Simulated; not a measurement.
**CdSe: energy and stress against strain**

The task, for CdSe: strain the cell along the Voigt pattern (1, -1, 0, 0, 0, 0).

Computed with an electronic-structure code (DFT PBEsol, scalar-relativistic, plane waves, PAW, unless a step's input says otherwise).

### Step 1. The starting structure

Symmetry: Fm-3m, No. 225, cubic system. Conventional cell: a = 5.748 Å, b = 5.748 Å, c = 5.748 Å, α = 90.00°, β = 90.00°, γ = 90.00°. Cd (site symmetry m-3m) has 6 Se at 2.87 Å as nearest neighbours. Se (site symmetry m-3m) has 6 Cd at 2.87 Å as nearest neighbours.

As a file:

```cif
data_structure
_symmetry_space_group_name_H-M 'P 1'
_symmetry_Int_Tables_number 1
_cell_length_a 4.0644
_cell_length_b 4.0644
_cell_length_c 4.0644
_cell_angle_alpha 60.000
_cell_angle_beta 60.000
_cell_angle_gamma 60.000
_cell_volume 47.48
loop_
_atom_site_label
_atom_site_type_symbol
_atom_site_fract_x
_atom_site_fract_y
_atom_site_fract_z
_atom_site_occupancy
Cd1 Cd 0.00000 0.00000 0.00000 1
Se1 Se 0.50000 0.50000 0.50000 1
```

Source of the structure: the Materials Project (structure only).

### Step 2. Probe: one point at the start

Input file input.yaml:

```yaml
crystal:
  lattice:
    - [0.0, 2.873958, 2.873958]
    - [2.873958, 0.0, 2.873958]
    - [2.873958, 2.873958, 0.0]
  atoms:
    - { symbol: Cd, position: [0.0, 0.0, 0.0] }
    - { symbol: Se, position: [0.5, 0.5, 0.5] }
basis:
  ecutwfc: 420
kpoints:
  mp_grid: { grid: [6, 6, 6] }
hamiltonian:
  xc: pbesol
scf:
  occupations: { method: gaussian, width: 0.1 }
output:
  forces: true
  stress: true
  eigenvalues: true
```

On the command line:

```
dft run input.yaml --threads 1 --pin off --max-ram 1228MiB --backend cpu --events-out ev --progress --plain --runs-dir out
```

The log of the run (excerpt; [...] marks lines left out):

```text
Warning: RAYON_NUM_THREADS=1 ignored (pool sized by the plan → 1); use --threads N
[...]
Pseudopotentials: kind: paw
Pseudopotential: Cd, paw, valence charge 20, recommended cutoff 420 eV (normal), Cd.paw
Pseudopotential: Se, paw, valence charge 16, recommended cutoff 420 eV (normal), Se.paw
Functional definition: PBEsol
[...]
Crystal: 2 atoms, lattice volume = 47.476 Å³
Basis set: ecut = 420 eV, 941 PW (Γ), exchange–correlation on 60×60×60 points (8 copies of the dense FFT grid, shifted against one another)
Bands: 22, of which v1, the nominal top of the filled ones, is band 18 counted from 1 (17 counted from 0)
Symmetry: 48 space group operations
Space group: Fm-3m (ITA 225), of the structure as read, at distance tolerance 3.6e-5 Å
k-points: 16 of 216
[...]
SCF iter   1: F=—  HF=-13609.187580 eV  |F-HF|=—  |Δ(HF+E_count)|=         —  Δρ=4.25e-3  dr2=9.45e-3  ethr=1.77e-3  ⟨swp⟩=5.5  Hψ=1400  notcnv=0
[...]
SCF iter   6: F=-13609.185099 eV  HF=-13609.185099 eV  |F-HF|=2.81e-9  |Δ(HF+E_count)|=   9.58e-8  Δρ=5.48e-6  dr2=6.16e-9  ethr=2.78e-10  ⟨swp⟩=5.0  Hψ=1491  notcnv=0
[...]
SCF converged after 6 iterations
Free energy (F): -13609.185099 eV
[...]
E sigma→0 (E₀):  -13609.183124 eV
Entropy (-TS):   -0.003951 eV (-1.975 meV/atom)
Fermi energy:    9.897502 eV
[...]
--- Forces (eV/Å), atoms counted from 1 ---
  atom   1  Cd    -0.00000000     0.00000000     0.00000000
  atom   2  Se     0.00000000     0.00000000     0.00000000
[...]
--- Stress (GPa, compression-positive) ---
       -3.761301       0.000000      -0.000000
        0.000000      -3.761301       0.000000
        0.000000       0.000000      -3.761301
  P = ⅓ Tr σ = -3.7613 GPa (-37.613 kbar)
--- Band table (eV; the first three rows and the last of 16) ---
  k-point 0: bands = ["-91.9008", "-52.9997", "-52.9997", "-52.9997", "-36.9439", "-36.9439", "-36.9410", "-36.9410", "-36.9410", "-3.0391", "2.0115", "2.0115", "2.0298", "2.0298", "2.0298", "9.2494", "9.2494", "9.2494", "9.8488", "18.4725", "18.4725", "18.4725"]
[...]
```

Wall time 1.8 s (1 thread of an x86-64 CPU, shared host); peak memory 0.35 GiB.

No relaxation comes first: the listed cell is the starting point.

### Step 3. The reference: the undisturbed cell on the scan's mesh

Changes to input.yaml since step 2:

```diff
@@ -11,3 +11,3 @@
 kpoints:
-  mp_grid: { grid: [6, 6, 6] }
+  mp_grid: { grid: [14, 14, 14] }
 hamiltonian:
@@ -15,3 +15,3 @@
 scf:
-  occupations: { method: gaussian, width: 0.1 }
+  occupations: { method: gaussian, width: 0.15 }
 output:
@@ -20 +20,5 @@
   eigenvalues: true
+  write_density: true
+  write_potential: true
+  elf: true
+  volumetric_format: npy
```

On the command line:

```
dft run input.yaml --threads 1 --pin off --max-ram 1228MiB --backend cpu --events-out ev --progress --plain --runs-dir out
```

The log of the run (excerpt; [...] marks lines left out):

```text
Warning: RAYON_NUM_THREADS=1 ignored (pool sized by the plan → 1); use --threads N
[...]
[... 4 set-up lines as earlier in the session ...]
[...]
Crystal: 2 atoms, lattice volume = 47.476 Å³
Basis set: ecut = 420 eV, 941 PW (Γ), exchange–correlation on 60×60×60 points (8 copies of the dense FFT grid, shifted against one another)
Bands: 22, of which v1, the nominal top of the filled ones, is band 18 counted from 1 (17 counted from 0)
[... 2 set-up lines as earlier in the session ...]
k-points: 104 of 2744
[...]
SCF iter   1: F=—  HF=-13609.193205 eV  |F-HF|=—  |Δ(HF+E_count)|=         —  Δρ=4.37e-3  dr2=1.04e-2  ethr=1.77e-3  ⟨swp⟩=4.9  Hψ=9002  notcnv=0
[...]
SCF iter   7: F=-13609.190454 eV  HF=-13609.190454 eV  |F-HF|=7.41e-9  |Δ(HF+E_count)|=   2.88e-7  Δρ=7.66e-6  dr2=2.34e-8  ethr=2.78e-10  ⟨swp⟩=8.1  Hψ=14675  notcnv=0
[...]
SCF converged after 7 iterations
Free energy (F): -13609.190454 eV
[...]
E sigma→0 (E₀):  -13609.188130 eV
Entropy (-TS):   -0.004647 eV (-2.323 meV/atom)
Fermi energy:    9.916884 eV
[...]
--- Forces (eV/Å), atoms counted from 1 ---
  atom   1  Cd    -0.00000000     0.00000000     0.00000000
  atom   2  Se    -0.00000000     0.00000000    -0.00000000
[...]
--- Stress (GPa, compression-positive) ---
       -3.875766      -0.000000      -0.000000
        0.000000      -3.875766      -0.000000
        0.000000       0.000000      -3.875766
  P = ⅓ Tr σ = -3.8758 GPa (-38.758 kbar)
--- Band table (eV; the first three rows and the last of 104) ---
  k-point 0: bands = ["-91.9008", "-52.9996", "-52.9996", "-52.9996", "-36.9536", "-36.9536", "-36.9508", "-36.9508", "-36.9508", "-3.0432", "2.0115", "2.0115", "2.0301", "2.0301", "2.0301", "9.2457", "9.2457", "9.2457", "9.8471", "18.4714", "18.4714", "18.4714"]
[...]
```

Run time: 6.9 s. Hardware: 1 thread of an x86-64 CPU, shared host; peak memory 0.44 GiB.

Axes a, b and c in the maps are those of this run's conventional cell (a, b, c = 5.748, 5.748, 5.748 Å).

Density in a lattice plane of the grid's cell (edges 5.75 and 5.75 Å, at 0.000 of the third edge), which holds Cd and Se.

Ten even steps from ' ' (0.07 e/Å³) to '@' (38.09 e/Å³):
```
==--..              ..--++--..              ..--
....                                          ..
                                                
                                                
                                                
                                                
                                                
                      ......                    
++--..              ..--==--..              ..--
@@##::              ::++**++::              ::##
++--..              ..--==--..              ..--
                      ......                    
                                                
                                                
                                                
                                                
                                                
....                                          ..
==--..              ..--++--..              ..--
**++::              ::##@@##::              ::++
```
Columns run along the first of these edges and rows up along the second, over one cell in 24 and 20 even steps from the bottom left corner. Atoms in the plane (fractional): Cd at (0.00, 0.00), Cd at (0.50, 0.50), Se at (0.00, 0.50), Se at (0.50, 0.00).

ELF in the same plane.

Ten even steps from ' ' (0.09) to '@' (0.92):
```
%%##++--..  ::**%%%%**--::--**%%%%**::  ..--++##
++==--::    ::++##%%%%######%%%%##++::    ::--==
::::....    ..==**##%%%%%%%%%%##**==..    ....::
              ..--++**######**++--..            
::::::::..      ..::::::::::::::..      ..::::::
####**++--..                          ..--++**##
%%%%%%##**==..    ....::::::....    ..==**##%%%%
####%%%%##++::    ::--==++==--::    ::++##%%%%##
::--**%%%%**::  ..--++##%%##++--..  ::**%%%%**--
  ..++%%%%**::  ..==**%%@@%%**==..  ::**%%%%++..
::--**%%%%**::  ..--++##%%##++--..  ::**%%%%**--
####%%%%##++::    ::--==++==--::    ::++##%%%%##
%%%%%%##**==..    ....::::::....    ..==**##%%%%
####**++--..                          ..--++**##
::::::::..      ..::::::::::::::..      ..::::::
              ..--++**######**++--..            
::::....    ..==**##%%%%%%%%%%##**==..    ....::
++==--::    ::++##%%%%######%%%%##++::    ::--==
%%##++--..  ::**%%%%**--::--**%%%%**::  ..--++##
@@%%**==..  ::**%%%%++..  ..++%%%%**::  ..==**%%
```
Columns run along the first of these edges and rows up along the second, over one cell in 24 and 20 even steps from the bottom left corner. Atoms in the plane (fractional): Cd at (0.00, 0.00), Cd at (0.50, 0.50), Se at (0.00, 0.50), Se at (0.50, 0.00).

Both are smooth fields of the valence electrons: close to the nuclei they are not physical.

The highest ELF values outside the cores: 0.80 in the shell around Se, 0.8 Å from Se.

The reference gives a free energy of -13609.1905 eV, pressure -3.88 GPa, largest force 0.000 eV/Å and gap on the mesh none (metal).

### Step 4. Next: energy and stress against strain

The cell is strained by ε times the Voigt pattern (1, -1, 0, 0, 0, 0) (xx, yy, zz, yz, xz, xy; engineering shear), with fractional coordinates fixed (clamped ions). The stress on the pattern is the sum of the stress components weighted by it, tension positive.

### Step 5. Point ε = -0.1500

Changes to input.yaml since step 3:

```diff
@@ -2,5 +2,5 @@
   lattice:
-    - [0.0, 2.873958, 2.873958]
-    - [2.873958, 0.0, 2.873958]
-    - [2.873958, 2.873958, 0.0]
+    - [0.0, 3.3050517, 2.873958]
+    - [2.4428643, 0.0, 2.873958]
+    - [2.4428643, 3.3050517, 0.0]
   atoms:
```

On the command line:

```
dft run input.yaml --threads 1 --pin off --max-ram 1228MiB --backend cpu --events-out ev --progress --plain --runs-dir out
```

The log of the run:

```text
Warning: RAYON_NUM_THREADS=1 ignored (pool sized by the plan → 1); use --threads N
Engine: dft, x86_64-unknown-linux-gnu
[... 4 set-up lines as earlier in the session ...]
  exchange = pbesol_x
  correlation = pbesol_c
Crystal: 2 atoms, lattice volume = 46.407 Å³
Basis set: ecut = 420 eV, 903 PW (Γ), exchange–correlation on 60×54×60 points (8 copies of the dense FFT grid, shifted against one another)
Bands: 22, of which v1, the nominal top of the filled ones, is band 18 counted from 1 (17 counted from 0)
Symmetry: 8 space group operations
Space group: Fmmm (ITA 69), of the structure as read, at distance tolerance 3.6e-5 Å
k-points: 428 of 2744
Non-local potential: Cd, projectors of the file, l = 0: 3, l = 1: 2, l = 2: 2, l = 3: 1
Non-local potential: Se, projectors of the file, l = 0: 2, l = 1: 2, l = 2: 3, l = 3: 1
PAW form: soft (Blöchl's): semilocal exchange-correlation on the pseudo side does not see the compensation charge
PAW frozen core: Cd, regenerated for the run's functional, and the local potential with it (the file was generated under x = pbe(κ = 0.804, μ = 0.2195149727645171), c = pbe(β = 0.06672455060314922))
PAW frozen core: Se, regenerated for the run's functional, and the local potential with it (the file was generated under x = pbe(κ = 0.804, μ = 0.2195149727645171), c = pbe(β = 0.06672455060314922))
PAW one-centre angular grid: Cd, 590 points (default); XC on 64 Gauss nodes
PAW one-centre angular grid: Se, 590 points (default); XC on 64 Gauss nodes
Initial density: superposition of atomic densities (neutral atoms: chi_scale 0, normalization atom), corrected by the library's trained network
Initial wavefunctions: pseudopotential atomic-orbital guess
Functional: x = pbesol(κ = 0.804, μ = 0.12345679012345678), c = pbesol(β = 0.046)
SCF iter   1: F=—  HF=-13608.688188 eV  |F-HF|=—  |Δ(HF+E_count)|=         —  Δρ=4.35e-3  dr2=1.04e-2  ethr=1.77e-3  ⟨swp⟩=5.1  Hψ=38765  notcnv=0
preconditioner: auto → Kerker (q_TF=auto, 2.615 Å⁻¹)  [metal: Δε(μ)=0.016 eV  Ē_g=12.513 eV  σ=0.150 eV  W_gap=0.06  n_scr=14 (ndim 8)  ℏωp=23.1 eV  f_vac=0.059  D(μ)=0.32/eV (n_scr^D=0)]
SCF iter   2: F=—  HF=-13608.686350 eV  |F-HF|=—  |Δ(HF+E_count)|=   1.84e-3  Δρ=2.10e-3  dr2=3.02e-3  ethr=2.89e-5  ⟨swp⟩=2.9  Hψ=19226  notcnv=0
SCF iter   3: F=—  HF=-13608.685838 eV  |F-HF|=—  |Δ(HF+E_count)|=   5.12e-4  Δρ=8.74e-4  dr2=5.92e-4  ethr=8.40e-6  ⟨swp⟩=1.7  Hψ=11768  notcnv=0
SCF iter   4: F=—  HF=-13608.685842 eV  |F-HF|=—  |Δ(HF+E_count)|=   4.87e-6  Δρ=2.90e-4  dr2=4.81e-5  ethr=1.64e-6  ⟨swp⟩=2.0  Hψ=13275  notcnv=0
SCF iter   5: F=—  HF=-13608.685853 eV  |F-HF|=—  |Δ(HF+E_count)|=   1.10e-5  Δρ=1.40e-4  dr2=1.16e-5  ethr=1.34e-7  ⟨swp⟩=2.0  Hψ=15373  notcnv=0
SCF iter   6: F=—  HF=-13608.685859 eV  |F-HF|=—  |Δ(HF+E_count)|=   5.82e-6  Δρ=4.07e-5  dr2=1.01e-6  ethr=3.22e-8  ⟨swp⟩=2.0  Hψ=15417  notcnv=0
SCF iter   7: F=-13608.685860 eV  HF=-13608.685860 eV  |F-HF|=6.07e-9  |Δ(HF+E_count)|=   2.88e-7  Δρ=8.93e-6  dr2=3.25e-8  ethr=2.78e-10  ⟨swp⟩=5.9  Hψ=56621  notcnv=0
SCF 1 converged in 7 iterations: F = -13608.685860 eV  dr2 = 3.25e-8
SCF converged after 7 iterations
Free energy (F): -13608.685860 eV
Harris-Foulkes:  -13608.685860 eV  (|F-HF|=6.07e-9)
Internal energy: -13608.682371 eV  (E = F + TS)
E sigma→0 (E₀):  -13608.684115 eV
Entropy (-TS):   -0.003489 eV (-1.744 meV/atom)
Fermi energy:    10.598950 eV
--- Per-component energies (eV) ---
  E_band       = -803.619281
  E_kinetic    = 625.994227
  E_local      = -5670.826562  (includes V_loc(G=0)·N_el)
  E_nonlocal   = -556.015248
  E_hartree    = 2719.640564
  E_xc         = -279.681638
  E_vxc        = -320.311381  (∫ρ·V_xc dr)
  E_paw        = -5881.745796  (= ΣΔE_a)
  E_vpaw       = -321.736449  (= ΣTr[D̂ρ^β])
  E_aug_tail   = -0.000601  (compensation charges beyond the density's cutoff)
  E_ewald      = -4567.397726
  E_core_change = 1.350410  (= ΣΔE_core)
  E_smearing   = -0.003489  (= −TS)
  E_closure    = -0.000000  (closes the sum)
  Σ components = -13608.685860   (vs F -13608.685860, Δ=0.00e0)
--- Forces (eV/Å), atoms counted from 1 ---
  atom   1  Cd     0.00000000     0.00000000    -0.00000000
  atom   2  Se     0.00000000     0.00000000    -0.00000000
  max |Σ_I F_I| component: 1.26e-29 eV/Å
--- Stress (GPa, compression-positive) ---
       23.820746       0.000000       0.000000
        0.000000      -4.503363       0.000000
        0.000000       0.000000       0.679219
  P = ⅓ Tr σ = 6.6655 GPa (66.655 kbar)
--- Band table (eV; the first three rows and the last of 428) ---
  k-point 0: bands = ["-91.7850", "-52.9260", "-52.8870", "-52.8536", "-36.6693", "-36.6430", "-36.6102", "-36.5470", "-36.5463", "-3.3006", "1.9101", "2.0783", "2.0801", "2.2226", "2.3072", "8.4034", "9.7757", "9.8038", "10.8574", "17.6876", "18.5922", "18.8655"]
  k-point 1: bands = ["-91.7850", "-52.9261", "-52.8870", "-52.8536", "-36.6693", "-36.6430", "-36.6102", "-36.5470", "-36.5463", "-3.2554", "1.9134", "2.0518", "2.0778", "2.2152", "2.3054", "8.1389", "9.5762", "9.7892", "11.4247", "17.0666", "18.2700", "19.1188"]
  k-point 2: bands = ["-91.7850", "-52.9262", "-52.8871", "-52.8537", "-36.6691", "-36.6429", "-36.6102", "-36.5470", "-36.5462", "-3.1233", "1.9168", "1.9708", "2.0669", "2.2060", "2.3018", "7.4575", "9.5641", "9.7793", "12.3651", "16.1100", "17.5093", "19.1674"]
  k-point 427: bands = ["-91.7849", "-52.9270", "-52.8870", "-52.8551", "-36.6695", "-36.6419", "-36.6104", "-36.5471", "-36.5459", "-2.5444", "1.9699", "2.2073", "2.3104", "2.3246", "3.2051", "5.7634", "6.7833", "9.3918", "10.1023", "16.2266", "17.4924", "19.5163"]
```

Wall time 26 s (1 thread of an x86-64 CPU, shared host); peak memory 0.61 GiB.

The maps below are laid out on this run's own conventional cell (a, b, c = 4.886, 5.748, 6.610 Å).

Density in a lattice plane of the grid's cell (edges 4.89 and 6.61 Å, at 0.000 of the third edge), which holds Cd and Se.

Values in e/Å³, 12 rows by 8 columns:
```
 7.64  1.66  0.33  0.97  4.90  0.97  0.33  1.65
 0.39  0.19  0.12  0.27  0.43  0.27  0.12  0.19
 0.12  0.09  0.07  0.09  0.12  0.09  0.06  0.09
 0.43  0.27  0.12  0.19  0.39  0.19  0.12  0.27
 4.90  0.97  0.33  1.66  7.64  1.65  0.33  0.97
40.50  2.89  0.51  5.52 26.58  5.52  0.51  2.89
 4.90  0.97  0.33  1.65  7.64  1.66  0.33  0.97
 0.43  0.27  0.12  0.19  0.39  0.19  0.12  0.27
 0.12  0.09  0.06  0.09  0.12  0.09  0.07  0.09
 0.39  0.19  0.12  0.27  0.43  0.27  0.12  0.19
 7.64  1.65  0.33  0.97  4.90  0.97  0.33  1.66
26.58  5.52  0.51  2.89 40.50  2.89  0.51  5.52
```
Columns run along the first of these edges and rows up along the second, over one cell in 8 and 12 even steps from the bottom left corner. Atoms in the plane (fractional): Cd at (0.00, 0.00), Cd at (0.50, 0.50), Se at (0.00, 0.50), Se at (0.50, 0.00).

ELF in the same plane.

Ten even steps from ' ' (0.08) to '@' (0.92):
```
##**==::..++%%##==--==##%%++..::==**
====::....++##%%%%##%%%%##++....::==
::....  ..--**%%%%%%%%%%**--..  ....
          ..--++**##**++--..        
......        ..........        ....
##**++--..                  ..--++**
%%%%%%**--..  ....::....  ..--**%%%%
##%%%%##++....::======::....++##%%%%
--==##%%++..::==**##**==::..++%%##==
  ..**%%++..::++%%@@%%++::..++%%**..
--==##%%++..::==**##**==::..++%%##==
##%%%%##++....::======::....++##%%%%
%%%%%%**--..  ....::....  ..--**%%%%
##**++--..                  ..--++**
......        ..........        ....
          ..--++**##**++--..        
::....  ..--**%%%%%%%%%%**--..  ....
====::....++##%%%%##%%%%##++....::==
##**==::..++%%##==--==##%%++..::==**
@@%%++::..++%%**..  ..**%%++..::++%%
```
Columns run along the first of these edges and rows up along the second, over one cell in 18 and 20 even steps from the bottom left corner. Atoms in the plane (fractional): Cd at (0.00, 0.00), Cd at (0.50, 0.50), Se at (0.00, 0.50), Se at (0.50, 0.00).

Both are smooth fields of the valence electrons: close to the nuclei they are not physical.

Outside the cores ELF peaks at 0.82 beside Se, off the lines to its neighbours, 1.0 Å from Se.

### Step 6. Point ε = 0.1125

Input file input.yaml:

```yaml
crystal:
  lattice:
    - [0.0, 2.550637725, 2.873958]
    - [3.197278275, 0.0, 2.873958]
    - [3.197278275, 2.550637725, 0.0]
  atoms:
    - { symbol: Cd, position: [0.0, 0.0, 0.0] }
    - { symbol: Se, position: [0.5, 0.5, 0.5] }
basis:
  ecutwfc: 420
kpoints:
  mp_grid: { grid: [14, 14, 14] }
hamiltonian:
  xc: pbesol
scf:
  occupations: { method: gaussian, width: 0.15 }
output:
  forces: true
  stress: true
  eigenvalues: true
```

On the command line:

```
dft run input.yaml --threads 1 --pin off --max-ram 1228MiB --backend cpu --events-out ev --progress --plain --runs-dir out
```

The log of the run (excerpt; [...] marks lines left out):

```text
Warning: RAYON_NUM_THREADS=1 ignored (pool sized by the plan → 1); use --threads N
[...]
[... 4 set-up lines as earlier in the session ...]
[...]
Crystal: 2 atoms, lattice volume = 46.875 Å³
Basis set: ecut = 420 eV, 923 PW (Γ), exchange–correlation on 54×60×60 points (8 copies of the dense FFT grid, shifted against one another)
Bands: 22, of which v1, the nominal top of the filled ones, is band 18 counted from 1 (17 counted from 0)
[... 2 set-up lines as earlier in the session ...]
k-points: 428 of 2744
[...]
SCF iter   1: F=—  HF=-13608.954614 eV  |F-HF|=—  |Δ(HF+E_count)|=         —  Δρ=4.27e-3  dr2=1.00e-2  ethr=1.77e-3  ⟨swp⟩=5.1  Hψ=38317  notcnv=0
[...]
SCF iter   7: F=-13608.952205 eV  HF=-13608.952205 eV  |F-HF|=2.63e-9  |Δ(HF+E_count)|=   2.81e-7  Δρ=8.32e-6  dr2=2.79e-8  ethr=2.78e-10  ⟨swp⟩=3.0  Hψ=36939  notcnv=0
[...]
SCF converged after 7 iterations
Free energy (F): -13608.952205 eV
[...]
E sigma→0 (E₀):  -13608.950447 eV
Entropy (-TS):   -0.003516 eV (-1.758 meV/atom)
Fermi energy:    10.335399 eV
[...]
--- Forces (eV/Å), atoms counted from 1 ---
  atom   1  Cd     0.00000000     0.00000000     0.00000000
  atom   2  Se    -0.00000000     0.00000000    -0.00000000
[...]
--- Stress (GPa, compression-positive) ---
       -5.277811       0.000000       0.000000
        0.000000      11.745656       0.000000
        0.000000       0.000000      -1.522100
  P = ⅓ Tr σ = 1.6486 GPa (16.486 kbar)
--- Band table (eV; the first three rows and the last of 428) ---
  k-point 0: bands = ["-91.8325", "-52.9489", "-52.9369", "-52.9154", "-36.8078", "-36.7911", "-36.7604", "-36.7159", "-36.7145", "-3.1798", "1.9377", "2.0411", "2.0647", "2.1399", "2.2169", "8.5639", "9.5443", "9.7648", "10.4036", "17.7602", "18.3762", "19.0166"]
[...]
```

It took 24 s on 1 thread of an x86-64 CPU, shared host; peak memory 0.64 GiB.

(Continued in part 2 of 2.)
